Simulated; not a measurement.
# KTlCo4Se4 (P4/mmm): tuning lower state search

Aim: find the choice of lower state search that runs KTlCo4Se4 fastest, at PBEsol. This setting moves, with any that are tied to it; all else stays.

All numbers are computed with an electronic-structure code; they aren't measurements. Logs are shortened: lines on timing, memory, paths and dates and some standing lists are left out, and cuts for length are marked.

## (1) Starting point

Symmetry: P4/mmm, No. 123, tetragonal system. Conventional cell: a = 3.891 Å, b = 3.891 Å, c = 13.309 Å, α = 90.00°, β = 90.00°, γ = 90.00°. Tl (site symmetry 4/mmm) has 8 Se at 3.42 Å and 8 Co at 3.86 Å and 4 Tl at 3.89 Å as nearest neighbours. Around Se (site symmetry 4mm) lie 4 Co at 2.34 Å. Se (site symmetry 4mm) is surrounded by 4 Co at 2.35 Å. Around Co (site symmetry 2mm) lie 4 Se at 2.34 to 2.35 Å. K (site symmetry 4/mmm) has 8 Se at 3.41 Å and 8 Co at 3.85 Å and 4 K at 3.89 Å as nearest neighbours.

The cell comes from a database or a generator and needn't be the stable form of this composition.

## (2) With lower state search off

Input file input.yaml:

```yaml
crystal:
  lattice:
    - [3.890641, 0.0, 0.0]
    - [0.0, 3.890641, 0.0]
    - [0.0, 0.0, 13.308721]
  atoms:
    - { symbol: Tl, position: [0.0, 0.0, 0.0] }
    - { symbol: Se, position: [0.5, 0.5, 0.847938] }
    - { symbol: Se, position: [0.0, 0.0, 0.348875] }
    - { symbol: Se, position: [0.0, 0.0, 0.651125] }
    - { symbol: Se, position: [0.5, 0.5, 0.152062] }
    - { symbol: Co, position: [0.0, 0.5, 0.749651], spin: 2.0 }
    - { symbol: Co, position: [0.5, 0.0, 0.250349], spin: 2.0 }
    - { symbol: Co, position: [0.5, 0.0, 0.749651], spin: 2.0 }
    - { symbol: Co, position: [0.0, 0.5, 0.250349], spin: 2.0 }
    - { symbol: K, position: [0.5, 0.5, 0.5] }
hamiltonian:
  xc: pbesol
  pseudopotentials: { kind: paw }
magnetization:
  spin_polarized: true
kpoints:
  mp_grid: { grid: [6, 6, 2] }
scf:
  occupations: { method: gaussian, width: 0.05 }
  lower_state_search: "off"
output:
  forces: true
  stress: true
  eigenvalues: true
```

Potentials or basis: built-in PAW.

Started as:

```console
$ dft run input.yaml --threads 8 --pin off --max-ram 65536MiB --backend cpu --events-out ev --progress --plain --runs-dir out
```

Run time: 23 s. Hardware: 8 threads of Arm Neoverse N1, host not shared; peak memory 1.5 GiB.

It converged, with:

```
Free energy            : -54883.9516 eV
Pressure               : -4.2 GPa
Largest force          : 0.380 eV/Å
Band gap on the k mesh : none (metal or under the smearing width)
Net moment             : 4.12 μB per cell
Absolute moment        : 4.27 μB per cell
Site moments           : Tl +0.04; Se +0.03, +0.04; Co +0.91; K +0.02 μB
```

## (3) With lower state search light

Edit input.yaml of step 2 so:

```diff
@@ -25,3 +25,3 @@
   occupations: { method: gaussian, width: 0.05 }
-  lower_state_search: "off"
+  lower_state_search: light
 output:
```

Potentials or basis: built-in PAW.

Started as:

```console
$ dft run input.yaml --threads 8 --pin off --max-ram 65536MiB --backend cpu --events-out ev --progress --plain --runs-dir out
```

It took 19 s on 8 threads of Arm Neoverse N1, host not shared; peak memory 1.5 GiB.

It converged, with:

```
Free energy            : -54883.9516 eV
Pressure               : -4.2 GPa
Largest force          : 0.380 eV/Å
Band gap on the k mesh : none (metal or under the smearing width)
Net moment             : 4.12 μB per cell
Absolute moment        : 4.27 μB per cell
Site moments           : Tl +0.04; Se +0.03, +0.04; Co +0.91; K +0.02 μB
```

## (4) With lower state search standard

Edit input.yaml of step 3 so:

```diff
@@ -25,3 +25,3 @@
   occupations: { method: gaussian, width: 0.05 }
-  lower_state_search: light
+  lower_state_search: standard
 output:
```

Potentials or basis: built-in PAW.

Started as:

```console
$ dft run input.yaml --threads 8 --pin off --max-ram 65536MiB --backend cpu --events-out ev --progress --plain --runs-dir out
```

The program printed:

```text
Warning: RAYON_NUM_THREADS=56 ignored (pool sized by the plan → 8); use --threads N
[... 100 lines left out ...]
  k-point 1 ↑: bands = ["-84.1737", "-84.1737", "-84.1634", "-84.1634", "-47.7344", "-47.7344", "-47.7344", "-47.7344", "-47.6762", "-47.6762", "-47.6762", "-47.6762", "-47.4652", "-47.4652", "-47.4533", "-47.4533", "-37.7820", "-37.7820", "-37.7747", "-37.7747", "-37.7678", "-37.7678", "-37.7678", "-37.7678", "-37.7569", "-37.7568", "-37.7485", "-37.7485", "-37.7418", "-37.7418", "-37.7347", "-37.7347", "-37.7347", "-37.7347", "-37.7226", "-37.7225", "-20.0713", "-4.2687", "-4.0533", "-3.6624", "-3.5809", "-3.5809", "-3.1484", "-2.9310", "-0.9165", "-0.8066", "-0.7328", "-0.7328", "-0.7028", "3.2560", "4.8963", "5.6032", "5.6468", "6.2794", "6.2794", "6.3369", "6.3369", "6.7854", "6.7854", "6.8588", "6.8588", "6.9841", "7.5539", "7.5542", "9.2119", "9.2283", "9.3417", "9.5075", "9.6730", "9.6731", "9.8619", "9.8619", "9.9153", "9.9153", "10.0578", "10.0578", "10.6741", "11.2521", "11.6620", "11.6620", "11.8290", "11.8632", "11.8632", "13.2222", "13.7938", "14.0401", "14.9740", "15.2542", "15.2542", "15.2834", "15.3224", "15.3729", "15.7152", "17.5181", "17.5181", "17.5535", "17.5535", "17.6075"]
  k-point 2 ↑: bands = ["-84.1730", "-84.1729", "-84.1641", "-84.1641", "-47.7310", "-47.7310", "-47.7308", "-47.7308", "-47.6800", "-47.6800", "-47.6798", "-47.6798", "-47.4644", "-47.4644", "-47.4541", "-47.4541", "-37.7819", "-37.7819", "-37.7747", "-37.7747", "-37.7680", "-37.7680", "-37.7678", "-37.7678", "-37.7569", "-37.7568", "-37.7484", "-37.7484", "-37.7418", "-37.7418", "-37.7349", "-37.7349", "-37.7347", "-37.7347", "-37.7226", "-37.7225", "-20.0669", "-4.1183", "-4.0382", "-3.6482", "-3.5741", "-3.5388", "-3.1358", "-2.9232", "-0.8881", "-0.7848", "-0.7344", "-0.7290", "-0.7208", "3.3875", "5.0230", "5.3514", "5.7728", "5.8372", "6.1735", "6.3145", "6.3510", "6.4337", "6.5757", "6.7539", "6.8077", "7.2627", "7.6907", "7.6931", "9.0997", "9.1615", "9.2598", "9.4685", "9.5175", "9.5340", "9.5347", "9.5647", "9.5927", "9.5983", "10.3101", "10.3560", "10.4815", "11.2712", "11.3864", "11.4459", "11.6279", "11.8312", "12.8041", "12.9776", "13.9946", "14.4150", "14.5710", "15.2481", "15.3765", "15.8917", "15.9865", "16.4388", "16.4975", "16.9588", "16.9959", "17.1720", "17.3941", "17.8702"]
  k-point 19 ↓: bands = ["-83.1015", "-83.1015", "-83.1015", "-83.1015", "-46.6374", "-46.6374", "-46.6358", "-46.6358", "-46.5660", "-46.5660", "-46.5644", "-46.5643", "-46.5455", "-46.5455", "-46.5455", "-46.5455", "-37.7720", "-37.7720", "-37.7663", "-37.7663", "-37.7606", "-37.7606", "-37.7606", "-37.7606", "-37.7492", "-37.7491", "-37.7353", "-37.7353", "-37.7300", "-37.7300", "-37.7263", "-37.7263", "-37.7262", "-37.7262", "-37.7144", "-37.7143", "-20.0291", "-3.7777", "-3.7777", "-3.5612", "-2.9802", "-2.9495", "-2.8742", "-2.8607", "-0.8094", "-0.8094", "-0.7713", "-0.6845", "-0.6126", "4.5408", "4.5408", "4.7037", "4.7037", "5.7544", "6.3366", "6.3366", "6.6322", "6.6435", "6.6435", "6.9716", "7.4776", "7.5184", "8.7731", "8.9428", "9.0004", "9.0535", "9.0535", "9.2000", "9.2000", "9.3421", "9.8760", "9.8760", "10.0973", "10.0973", "10.2630", "10.2630", "10.2848", "10.2851", "11.2802", "11.2802", "11.4224", "11.4224", "12.4138", "12.4138", "13.1161", "14.7667", "15.2724", "15.6042", "15.8519", "15.8519", "16.4715", "16.4715", "16.7341", "18.4479", "18.8440", "18.8440", "19.5674", "19.5674"]
```

It took 19 s on 8 threads of Arm Neoverse N1, host not shared; peak memory 1.5 GiB.

What came out:

| Item | Value |
| --- | --- |
| Free energy | -54883.9516 eV |
| Pressure | -4.2 GPa |
| Largest force | 0.380 eV/Å |
| Band gap on the k mesh | none (metal or under the smearing width) |
| Net moment | 4.12 μB per cell |
| Absolute moment | 4.27 μB per cell |
| Site moments | Tl +0.04; Se +0.03, +0.04; Co +0.91; K +0.02 μB |

## (5) With lower state search full

Edit input.yaml of step 4 so:

```diff
@@ -25,3 +25,3 @@
   occupations: { method: gaussian, width: 0.05 }
-  lower_state_search: standard
+  lower_state_search: full
 output:
```

Started as:

```console
$ dft run input.yaml --threads 8 --pin off --max-ram 65536MiB --backend cpu --events-out ev --progress --plain --runs-dir out
```

It took 1.7 min on 8 threads of Arm Neoverse N1, host not shared.

The calculation hadn't finished when its time ran out.

## (6) Summary

```csv
lower state search,energy less the last converged row (meV/atom),SCF cycles,wall time (s),peak memory (GiB)
off,0.00,20,23,1.5
light,0.00,14,19,1.5
standard,0.00,14,19,1.5
full,timed out after 100 s,-,-,-
```

Fastest here: light (19 s), level within noise with standard; slowest of those that converged: off (23 s). These are single runs, one after another on one machine, so differences under about a fifth mean little.

Caveats: the PAW data sets come from PBE, with cores solved anew for the run's functional, which leaves a small shift of forces and pressure.
